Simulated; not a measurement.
# S on Ni (Nickel) (100)

This session takes Ni (Nickel) and sets out to cut and relax a (100) slab, then find where and how strongly S adsorbs.

Computed with an electronic-structure code (DFT PBE+D3(BJ), scalar-relativistic, plane waves, PAW, unless a step's input says otherwise).

### Step 1. The system as given

The structure is cubic, space group Fm-3m (No. 225). Conventional cell: a = 3.478 Å, b = 3.478 Å, c = 3.478 Å, α = 90.00°, β = 90.00°, γ = 90.00°. Ni (site symmetry m-3m) has 12 Ni at 2.46 Å as nearest neighbours.

Structure file:

```
Ni
1.0
     0.00000    1.73909    1.73909
     1.73909    0.00000    1.73909
     1.73909    1.73909    0.00000
Ni
1
Direct
  0.00000 0.00000 0.00000
```

This cell was relaxed beforehand with the same method: volume 10.52 Å³/atom, gap on the mesh none (metal), site moments up to 0.7 μB.

### Step 2. The slab

Planes are indexed in the bulk's conventional cell (Fm-3m (No. 225)), a = 3.478 Å, b = 3.478 Å, c = 3.478 Å, α = 90.00°, β = 90.00°, γ = 90.00°.

A (100) slab, 7.0 Å thick as cut, with 17 Å of vacuum; its outer planes are Ni (top) and Ni (bottom).

The slab as cut. Layers, bottom to top:

| plane | atoms per cell | height over the lowest (Å) |
| --- | --- | --- |
| 1 | Ni2 | 0.00 |
| 2 | Ni2 | 1.74 |
| 3 | Ni2 | 3.48 |
| 4 | Ni2 | 5.22 |
| 5 | Ni2 | 6.96 |

### Step 3. The clean surface, relaxed

input.yaml

```yaml
crystal:
  lattice:
    - [3.4781861089, 0.0, 0.0]
    - [0.0, 3.4781861089, 0.0]
    - [0.0, 0.0, 23.9563722178]
  atoms:
    - { symbol: Ni, position: [0.0, 0.5, 0.3548116519], spin: 0.74 }
    - { symbol: Ni, position: [0.5, 0.0, 0.3548116519], spin: 0.74 }
    - { symbol: Ni, position: [0.5, 0.5, 0.4274058259], spin: 0.74 }
    - { symbol: Ni, position: [0.0, 0.0, 0.4274058259], spin: 0.74 }
    - { symbol: Ni, position: [0.0, 0.5, 0.5], spin: 0.74 }
    - { symbol: Ni, position: [0.5, 0.0, 0.5], spin: 0.74 }
    - { symbol: Ni, position: [0.5, 0.5, 0.5725941741], spin: 0.74 }
    - { symbol: Ni, position: [0.0, 0.0, 0.5725941741], spin: 0.74 }
    - { symbol: Ni, position: [0.0, 0.5, 0.6451883481], spin: 0.74 }
    - { symbol: Ni, position: [0.5, 0.0, 0.6451883481], spin: 0.74 }
basis:
  ecutwfc: 420
kpoints:
  mp_grid: { grid: [8, 8, 1] }
hamiltonian:
  xc: pbe
  dispersion: d3bj
scf:
  occupations: { method: gaussian, width: 0.1 }
output:
  forces: true
  eigenvalues: true
  populations: true
  write_density: true
  write_potential: true
  elf: true
  volumetric_format: npy
magnetization:
  spin_polarized: true
relax:
  adjacent_minimum: "off"
  f_tol: 0.03
  max_steps: 70
  constraints: [{ sites: [0, 1, 2, 3] }]
efield:
  axis: 3
  dipole_correction: true
```

Started as:

```console
$ dft run input.yaml --threads 4 --pin off --max-ram 10240MiB --backend cpu --events-out ev --progress --plain --runs-dir out
```

Standard output:

```text
Warning: RAYON_NUM_THREADS=4 ignored (pool sized by the plan → 4); use --threads N
Engine: dft, x86_64-unknown-linux-gnu
Pseudopotentials: kind: paw
Pseudopotential: Ni, paw, valence charge 18, recommended cutoff 420 eV (normal), Ni.paw
Functional definition: PBE
  parameter kappa = 0.804
  parameter beta = 0.06672455060314922
  exchange = pbe_x(kappa = kappa, mu = beta*pi^2/3)
  correlation = pbe_c(beta = beta)
Crystal: 10 atoms, lattice volume = 289.819 Å³
Basis set: ecut = 420 eV, 5629 PW (Γ), exchange–correlation on 48×48×324 points (8 copies of the dense FFT grid, shifted against one another)
Bands: 113, of which v1, the nominal top of the filled ones, is band 90 counted from 1 (89 counted from 0)
Symmetry: 16 space group operations
k-points: 15 of 64
Non-local potential: Ni, projectors of the file, l = 0: 3, l = 1: 2, l = 2: 3, l = 3: 1
PAW form: soft (Blöchl's): semilocal exchange-correlation on the pseudo side does not see the compensation charge
PAW one-centre angular grid: Ni, 590 points (default); XC on 64 Gauss nodes
Initial density: superposition of atomic densities (neutral atoms: chi_scale 0, normalization atom)
Starting moments: Σ|m| = 7.4 μB on 10 of 10 sites
Initial wavefunctions: pseudopotential atomic-orbital guess
Functional: x = pbe(κ = 0.804, μ = 0.2195149727645171), c = pbe(β = 0.06672455060314922)
SCF iter   1: F=—  HF=-58387.623222 eV  |F-HF|=—  |Δ(HF+E_count)|=         —  Δρ=3.08e-2 (↑1.46e-2 ↓3.08e-2)  dr2=9.52e0  dr2_m=6.11e-1  M=7.687 μB ∫|m|=8.076 μB  β_m=1.00  ethr=3.10e-3  p=0.000 e·Å  D=6.71e-13 V/Å  ΔV_dip=-0.00 eV  dr2_dipole=2.54e-8  V_vac-E_F(+/−)=7.18/7.18 eV  ⟨swp⟩=9.5  Hψ=16409  notcnv=0  defer=107
Mixer restart at iter 1: flushing history
efield: sawtooth ramp at fractional position 0.9500 (placed from the atoms, in the widest stretch of the axis that holds none; the zero of the levels goes with the place), width 0.1000; the density the first Hamiltonian is built on has a dipole p = 0.000 e·Å; the dipole correction subtracts the counter field D = 6.71e-13 V/Å, which shifts the + side's vacuum level by -0.00 eV against the − side's; the planar-averaged density in the ramp window peaks in size at 1.0e-5 e/Å³
preconditioner: auto → LDOS  [metal: Δε(μ)=0.008 eV  Ē_g=7.495 eV  σ=0.100 eV  W_gap=0.05  n_scr=70 (ndim 8)  ℏωp=21.8 eV  f_vac=0.574  D(μ)=19.92/eV (n_scr^D=194)]
spin=Collinear: LDOS preconditioning applied to the charge; magnetization (m = ρ↑ − ρ↓) channel mixes plain (no charge-response kernel on spin).
SCF iter   2: F=—  HF=-58388.866612 eV  |F-HF|=—  |Δ(HF+E_count)|=    1.24e0  Δρ=1.22e-2 (↑1.22e-2 ↓1.09e-2)  dr2=1.60e0  dr2_m=7.71e-3  M=7.463 μB ∫|m|=8.199 μB  β_m=0.32  ethr=3.10e-3  p=0.000 e·Å  D=1.11e-5 V/Å  ΔV_dip=-0.00 eV  dr2_dipole=2.29e-8  V_vac-E_F(+/−)=6.32/6.32 eV  ⟨swp⟩=2.2  Hψ=5496  notcnv=0  defer=380
density mixer auto → msr1: a metal under ldos (density of states about μ 3.81 of a free-electron gas's, 70 screened modes)
SCF iter   3: F=—  HF=-58392.525942 eV  |F-HF|=—  |Δ(HF+E_count)|=    3.66e0  Δρ=6.53e-3 (↑5.69e-3 ↓6.53e-3)  dr2=3.85e-1  dr2_m=5.17e-3  M=7.364 μB ∫|m|=8.168 μB  β_m=0.49  ethr=8.87e-4  p=0.000 e·Å  D=7.84e-6 V/Å  ΔV_dip=-0.00 eV  dr2_dipole=1.13e-8  V_vac-E_F(+/−)=5.87/5.87 eV  ⟨swp⟩=2.6  Hψ=5288  notcnv=0  defer=383
SCF iter   4: F=—  HF=-58396.390677 eV  |F-HF|=—  |Δ(HF+E_count)|=    3.86e0  Δρ=6.97e-3 (↑3.95e-3 ↓6.97e-3)  dr2=2.23e-1  dr2_m=1.08e-2  M=7.054 μB ∫|m|=8.029 μB  β_m=0.75  ethr=2.14e-4  p=0.000 e·Å  D=5.83e-6 V/Å  ΔV_dip=-0.00 eV  dr2_dipole=4.41e-9  V_vac-E_F(+/−)=5.31/5.31 eV  ⟨swp⟩=2.8  Hψ=6711  notcnv=0  defer=393
SCF iter   5: F=—  HF=-58397.427878 eV  |F-HF|=—  |Δ(HF+E_count)|=         —  Δρ=6.31e-3 (↑1.93e-3 ↓6.31e-3)  dr2=1.13e-1  dr2_m=2.50e-2  M=6.654 μB ∫|m|=7.635 μB  β_m=0.75  ethr=1.24e-4  p=-0.000 e·Å  D=-1.55e-6 V/Å  ΔV_dip=0.00 eV  dr2_dipole=1.13e-8  V_vac-E_F(+/−)=5.01/5.01 eV  ⟨swp⟩=2.9  Hψ=7110  notcnv=0  defer=397
SCF iter   6: F=—  HF=-58397.416251 eV  |F-HF|=—  |Δ(HF+E_count)|=   1.16e-2  Δρ=3.41e-3 (↑1.37e-3 ↓3.41e-3)  dr2=3.68e-2  dr2_m=5.07e-3  M=6.653 μB ∫|m|=7.607 μB  β_m=0.66  ethr=6.30e-5  p=0.000 e·Å  D=2.69e-6 V/Å  ΔV_dip=-0.00 eV  dr2_dipole=1.02e-8  V_vac-E_F(+/−)=5.00/5.00 eV  ⟨swp⟩=2.1  Hψ=5290  notcnv=0  defer=414
SCF iter   7: F=—  HF=-58397.409724 eV  |F-HF|=—  |Δ(HF+E_count)|=   6.53e-3  Δρ=6.95e-4 (↑5.40e-4 ↓6.95e-4)  dr2=2.25e-3  dr2_m=2.24e-4  M=6.660 μB ∫|m|=7.616 μB  β_m=0.69  ethr=2.04e-5  p=-0.000 e·Å  D=-2.66e-6 V/Å  ΔV_dip=0.00 eV  dr2_dipole=4.23e-9  V_vac-E_F(+/−)=4.94/4.94 eV  ⟨swp⟩=2.0  Hψ=4905  notcnv=0  defer=397
SCF iter   8: F=—  HF=-58397.409825 eV  |F-HF|=—  |Δ(HF+E_count)|=   1.01e-4  Δρ=4.14e-4 (↑2.29e-4 ↓4.14e-4)  dr2=6.52e-4  dr2_m=6.25e-5  M=6.656 μB ∫|m|=7.610 μB  β_m=0.68  ethr=1.25e-6  p=0.000 e·Å  D=3.91e-6 V/Å  ΔV_dip=-0.00 eV  dr2_dipole=6.38e-9  V_vac-E_F(+/−)=4.94/4.94 eV  ⟨swp⟩=2.9  Hψ=6450  notcnv=0  defer=404
SCF iter   9: F=—  HF=-58397.410075 eV  |F-HF|=—  |Δ(HF+E_count)|=   2.50e-4  Δρ=2.29e-4 (↑1.40e-4 ↓2.29e-4)  dr2=2.05e-4  dr2_m=1.44e-5  M=6.652 μB ∫|m|=7.609 μB  β_m=0.59  ethr=3.62e-7  p=-0.000 e·Å  D=-3.18e-6 V/Å  ΔV_dip=0.00 eV  dr2_dipole=2.77e-9  V_vac-E_F(+/−)=4.93/4.93 eV  ⟨swp⟩=2.5  Hψ=5628  notcnv=0  defer=401
SCF iter  10: F=—  HF=-58397.410046 eV  |F-HF|=—  |Δ(HF+E_count)|=   2.83e-5  Δρ=6.22e-5 (↑6.22e-5 ↓5.80e-5)  dr2=1.74e-5  dr2_m=3.22e-6  M=6.652 μB ∫|m|=7.610 μB  β_m=0.56  ethr=1.14e-7  p=0.000 e·Å  D=5.73e-8 V/Å  ΔV_dip=-0.00 eV  dr2_dipole=2.28e-10  V_vac-E_F(+/−)=4.93/4.93 eV  ⟨swp⟩=2.1  Hψ=4463  notcnv=0  defer=399
SCF iter  11: F=—  HF=-58397.410047 eV  |F-HF|=—  |Δ(HF+E_count)|=   4.82e-7  Δρ=2.08e-5 (↑2.08e-5 ↓1.88e-5)  dr2=3.04e-6  dr2_m=1.08e-7  M=6.652 μB ∫|m|=7.610 μB  β_m=0.54  ethr=9.65e-9  p=-0.000 e·Å  D=-1.80e-6 V/Å  ΔV_dip=0.00 eV  dr2_dipole=2.52e-11  V_vac-E_F(+/−)=4.93/4.93 eV  ⟨swp⟩=2.7  Hψ=6750  notcnv=0  defer=400
SCF iter  12: F=-58397.410039 eV  HF=-58397.410047 eV  |F-HF|=8.25e-6  |Δ(HF+E_count)|=   4.09e-7  Δρ=3.81e-5 (↑1.72e-5 ↓3.81e-5)  dr2=9.18e-6  dr2_m=3.72e-7  M=6.652 μB ∫|m|=7.610 μB  ethr=1.69e-9  p=0.000 e·Å  D=1.53e-6 V/Å  ΔV_dip=-0.00 eV  dr2_dipole=7.64e-9  V_vac-E_F(+/−)=4.93/4.93 eV  ⟨swp⟩=19.5  Hψ=33901  notcnv=0
SCF 1 converged in 12 iterations: F = -58397.410039 eV  dr2 = 9.18e-6
relax step   1: F+E_penalty+E_count = -58397.41003907 eV  Δ(F+E_penalty+E_count) = +0.000e0 eV  max|allowed force component| = 2.757e-1 eV/Å  Δτ_max = 0.0000 Å  (12 SCF iters, dr2 threshold 2.25e-5 eV, accepted)
[... 20 lines left out ...]
relax step   2: F+E_penalty+E_count = -58397.41556323 eV  Δ(F+E_penalty+E_count) = -5.524e-3 eV  max|allowed force component| = 1.810e-1 eV/Å  Δτ_max = 0.0148 Å  (10 SCF iters, dr2 threshold 4.75e-6 eV, accepted)
[... 28 lines left out ...]
relax step   4: F+E_penalty+E_count = -58397.41944461 eV  Δ(F+E_penalty+E_count) = -9.978e-7 eV  max|allowed force component| = 2.096e-3 eV/Å  Δτ_max = 0.0000 Å  (4 SCF iters, accepted)
WARN: The output density's exchange-correlation potential varies sharply where the density is thin. Do not read a vacuum level from v_tot or v_xc, or from such a field of the output density. On a cell that repeats whose density bears no net charge and no dipole along the vacuum's axis use v_es (v_loc + v_h of the components); under efield.dipole_correction with no amplitude use v_es + v_field, which holds any external_charges[].barrier, or the levels of the report's work_function block, which leave it out; under a non-zero efield.amplitude the vacuum is tilted and has no level; on a cell that repeats and bears such a dipole with no correction it is tilted too, and efield.dipole_correction with no amplitude gives each side of its ramp a level where efield: is served; in a cell that repeats whose density bears a net charge (total_charge, or a fill off its count) it is curved and has none; of a slab under crystal.periodic whose density bears no net charge use v_es, which has a level on each side, short of where the two are joined; of another it falls or rises all the way out and has none; of a slab beside external_charges read slab_vacuum_level instead, which it has where they leave it neutral. The grid or the basis barely resolves most such structure, and the values can differ between equally converged runs; as a rule a tighter scf.convergence.dr2_threshold does not remove it. Where the density itself ripples (under the LDA too) a higher basis.ecutwfc lessens it. The files hold the spikes' plane waves up to the density's cutoff. Files: v_tot_of_output_density and the like, and their columns of v_z.tsv (output.write_potential); v_xc_of_output_density and the like, and their columns of v_comp_z.tsv (output.write_potential_components). Measured: with its Gaussian average of σ = 0.25 Å subtracted twice, the exchange-correlation potential is over 0.1 eV at 352 of the grid points where the equally averaged density (valence and model cores) is under 1e-3 e/Å³, and 0.391 eV at the most among them, at an averaged density of 3.6e-9 e/Å³. The input density's (outcome.potential() and, of a run that writes arrays, v_tot and v_xc) is over 0.1 eV, so measured, at 10 points of its own thin density, 0.141 eV at the most. See output.write_potential in the manual, Limitations
SCF converged after 4 iterations
Magnetization: 6.6534 μB (93.3267 up, 86.6733 down)
Absolute magnetization: 7.6270 μB (∫|ρ↑−ρ↓|, with the PAW one-centre terms)
Spin contamination: 0.0922 ħ² per cell (⟨S²⟩ above its minimum at these occupations)
Per-site moments (μB) at R_I (Å): [(0.7603931780928994, 1.0145227054625379), (0.7603931780928993, 1.0145227054625379), (0.6733521944439625, 1.0145227054625379), (0.6733521944439625, 1.0145227054625379), (0.6714743605780294, 1.0145227058307171), (0.6714743605780294, 1.0145227058307171), (0.6745302367663836, 1.005735798808848), (0.6745302367663836, 1.005735798808848), (0.7578441476715084, 1.005735798808848), (0.7578441476715085, 1.005735798808848)]
Free energy (F): -58397.419445 eV
Harris-Foulkes:  -58397.419445 eV  (|F-HF|=1.26e-7)
Internal energy: -58397.336552 eV  (E = F + TS)
E sigma→0 (E₀):  -58397.377998 eV
Entropy (-TS):   -0.082893 eV (-8.289 meV/atom)
Fermi energy:    3.814951 eV
Dipole field:    D = -0.000194 V/Å  (p = -0.000310 e·Å, saw-weighted, corrected)
Work function:   Φ+ = 4.9269 eV   Φ− = 4.9223 eV
Levels:          The Fermi level and band energies are counted from a zero that moves with the ramp; work functions are not
--- Per-component energies (eV) ---
  E_band       = -5411.100923
  E_kinetic    = 2821.113870
  E_local      = -431572.547823  (includes V_loc(G=0)·N_el)
  E_nonlocal   = 6369.822061
  E_hartree    = 211664.321610
  E_xc         = -842.945444
  E_vxc        = -1086.467694  (∫ρ·V_xc dr)
  E_paw        = -16308.032478  (= ΣΔE_a)
  E_vpaw       = -5271.677841  (= ΣTr[D̂ρ^β])
  E_aug_tail   = 0.005393  (compensation charges beyond the density's cutoff)
  E_efield     = 0.000000  (sawtooth field / dipole correction)
  E_vefield    = 0.000466  (∫n·V_field dr)
  E_ewald      = 169474.528310
  E_disp       = -3.602051  (pairwise vdW)
  E_smearing   = -0.082893  (= −TS)
  E_closure    = 0.000000  (closes the sum)
  Σ components = -58397.419445   (vs F -58397.419445, Δ=0.00e0)
--- Forces (eV/Å), atoms counted from 1 ---
  atom   1  Ni    -0.00000000     0.00000000     0.16829812
  atom   2  Ni    -0.00000000     0.00000000     0.16829812
  atom   3  Ni     0.00000000     0.00000000    -0.16762991
  atom   4  Ni     0.00000000     0.00000000    -0.16762991
  atom   5  Ni     0.00000000     0.00000000    -0.00147155
  atom   6  Ni     0.00000000     0.00000000    -0.00147155
  atom   7  Ni     0.00000000     0.00000000    -0.00122486
  atom   8  Ni     0.00000000     0.00000000    -0.00122486
  atom   9  Ni    -0.00000000    -0.00000000     0.00209614
  atom  10  Ni    -0.00000000    -0.00000000     0.00209614
  max |Σ_I F_I| component: 1.36e-4 eV/Å
--- Band table (eV; the first three rows and the last of 30) ---
[... 4 lines left out ...]
--- Relaxed structure (4 steps of the walk, 4 accepted, 0 SCFs on fresh bases) ---
  F+E_penalty+E_count = -58397.41944461 eV   max|allowed force component| = 2.096e-3 eV/Å
  atoms:
    - { symbol: Ni, position: [0.0, 0.5, 0.3548116519] }
    - { symbol: Ni, position: [0.5, 0.0, 0.3548116519] }
    - { symbol: Ni, position: [0.5, 0.5, 0.4274058258999999] }
    - { symbol: Ni, position: [0.0, 0.0, 0.4274058258999999] }
    - { symbol: Ni, position: [4.8666512147029006e-36, 0.5, 0.5007587146335923] }
    - { symbol: Ni, position: [0.5, 3.244434143135267e-37, 0.5007587146335923] }
    - { symbol: Ni, position: [0.5, 0.5, 0.5742390337857289] }
    - { symbol: Ni, position: [-3.1362863383640916e-36, -2.1629560954235112e-37, 0.5742390337857289] }
    - { symbol: Ni, position: [1.0382189258032854e-35, 0.5, 0.6455701716765307] }
    - { symbol: Ni, position: [0.5, -3.460729752677618e-36, 0.6455701716765307] }
--- Löwdin populations: 10 sites ---
  site symbol       q [e]    m [muB]
     0     Ni     17.8080     0.7533
     1     Ni     17.8080     0.7533
     2     Ni     17.7727     0.6609
     3     Ni     17.7727     0.6609
     4     Ni     17.7850     0.6609
     5     Ni     17.7850     0.6609
     6     Ni     17.7726     0.6614
     7     Ni     17.7726     0.6614
     8     Ni     17.8073     0.7507
     9     Ni     17.8073     0.7507
  spilling = 0.011716 (of n_electrons = 180.000000)
```

Run time: 77 s. Hardware: 4 threads of Intel Xeon 6975P-C (Granite Rapids), shared host; peak memory 1.4 GiB.

Step by step:

```
step  E - E(step 1) (eV/cell)  largest force component (eV/Å)
   1                   0.0000                          0.2757
   2                  -0.0055                          0.1810
   3                  -0.0094                          0.0021
   4                  -0.0094                          0.0021
```

Step 1 is the start.

A dipole layer in the vacuum cancels the field that periodic copies would set up if the slab's two faces differ.

Atoms 1, 2, 3, 4 (counted from 1; the input counts from 0) are held at their places.

Read from this run: work function 4.93 eV.

Plane-averaged electrostatic potential energy of an electron across the slab, counted from the Fermi level:

z (Å), V (eV) and a bar:
```
     2.66       4.92 ##############################
     2.96       4.92 ##############################
     3.55       4.92 ##############################
     3.84       4.92 ##############################
     4.14       4.92 ##############################
     4.44       4.92 ##############################
     5.03       4.92 ##############################
     5.32       4.91 ##############################
     5.62       4.90 ##############################
     6.21       4.81 ##############################
     6.51       4.68 ##############################
     6.80       4.40 #############################
     7.10       3.80 ############################
     7.69      -0.68 #######################
     7.99      -8.43 ############
     8.28     -15.91 ##
     8.87     -12.69 ######
     9.17      -5.16 #################
     9.46      -3.44 ###################
     9.76     -10.11 ##########
    10.35     -17.53 
    10.65     -12.01 #######
    10.94      -4.56 #################
    11.53     -10.56 #########
    11.83     -16.94 #
    12.13     -17.36 
    12.42     -11.53 ########
    13.01      -3.85 ##################
    13.31     -10.96 #########
    13.60     -17.14 #
    14.20     -11.25 ########
    14.49      -4.24 ##################
    14.79      -5.16 #################
    15.08     -12.52 #######
    15.68     -16.07 ##
    15.97      -8.70 ############
    16.27      -0.86 ######################
    16.86       3.78 ############################
    17.15       4.39 #############################
    17.45       4.68 ##############################
    17.75       4.81 ##############################
    18.34       4.90 ##############################
    18.63       4.92 ##############################
    18.93       4.92 ##############################
    19.52       4.93 ##############################
    19.82       4.93 ##############################
    20.11       4.93 ##############################
    20.41       4.93 ##############################
    21.00       4.93 ##############################
    21.29       4.93 ##############################
```

By site:

| atom | moment in the atom's sphere (μB) | Löwdin electrons |
| --- | --- | --- |
| Ni1 | 0.76 | 17.81 |
| Ni2 | 0.76 | 17.81 |
| Ni3 | 0.67 | 17.77 |
| Ni4 | 0.67 | 17.77 |
| Ni5 | 0.67 | 17.79 |
| Ni6 | 0.67 | 17.79 |
| Ni7 | 0.67 | 17.77 |
| Ni8 | 0.67 | 17.77 |
| Ni9 | 0.76 | 17.81 |
| Ni10 | 0.76 | 17.81 |

The Löwdin counts miss 2.11 of the 180 electrons, which the atomic orbitals do not span, so they are no charges.

Density in a lattice plane of the grid's cell (edges 3.48 and 23.96 Å, at 0.000 of the third edge), which holds Ni.

Ten even steps from '0' (0.00 e/Å³) to '9' (60.38 e/Å³):
```
000000
000000
000000
000000
000000
000000
000900
000000
000000
000900
100000
000000
000800
000000
000000
000000
000000
000000
000000
000000
```
Columns run along the first of these edges and rows up along the second, over one cell in 6 and 20 even steps from the bottom left corner. Atoms in the plane (fractional): Ni at (0.50, 0.35), Ni at (0.00, 0.43), Ni at (0.50, 0.50), Ni at (1.00, 0.57), Ni at (0.50, 0.65).

ELF in the same plane.

Values, 12 rows by 6 columns:
```
0.00 0.00 0.00 0.00 0.00 0.00
0.00 0.00 0.00 0.00 0.00 0.00
0.02 0.02 0.03 0.03 0.03 0.02
0.28 0.21 0.21 0.38 0.21 0.21
0.62 0.30 0.20 0.24 0.20 0.30
0.25 0.19 0.33 0.73 0.33 0.19
0.59 0.28 0.20 0.24 0.20 0.28
0.28 0.21 0.21 0.38 0.21 0.21
0.02 0.02 0.02 0.02 0.02 0.02
0.00 0.00 0.00 0.00 0.00 0.00
0.00 0.00 0.00 0.00 0.00 0.00
0.00 0.00 0.00 0.00 0.00 0.00
```
Columns run along the first of these edges and rows up along the second, over one cell in 6 and 12 even steps from the bottom left corner. Atoms in the plane (fractional): Ni at (0.50, 0.35), Ni at (0.00, 0.43), Ni at (0.50, 0.50), Ni at (1.00, 0.57), Ni at (0.50, 0.65).

Both are smooth fields of the valence electrons: close to the nuclei they are not physical.

Spin density (up less down) in a lattice plane of the grid's cell (edges 3.48 and 23.96 Å, at 0.000 of the third edge), which holds Ni.

Ten even steps from ' ' (-0.01 e/Å³) to '@' (2.90 e/Å³):
```
            
            
            
            
            
            
      @@    
            
            
      @@    
            
            
      @@    
            
            
            
            
            
            
            
```
Columns run along the first of these edges and rows up along the second, over one cell in 6 and 20 even steps from the bottom left corner. Atoms in the plane (fractional): Ni at (0.50, 0.35), Ni at (0.00, 0.43), Ni at (0.50, 0.50), Ni at (1.00, 0.57), Ni at (0.50, 0.65).

(Continued in part 2 of 4.)
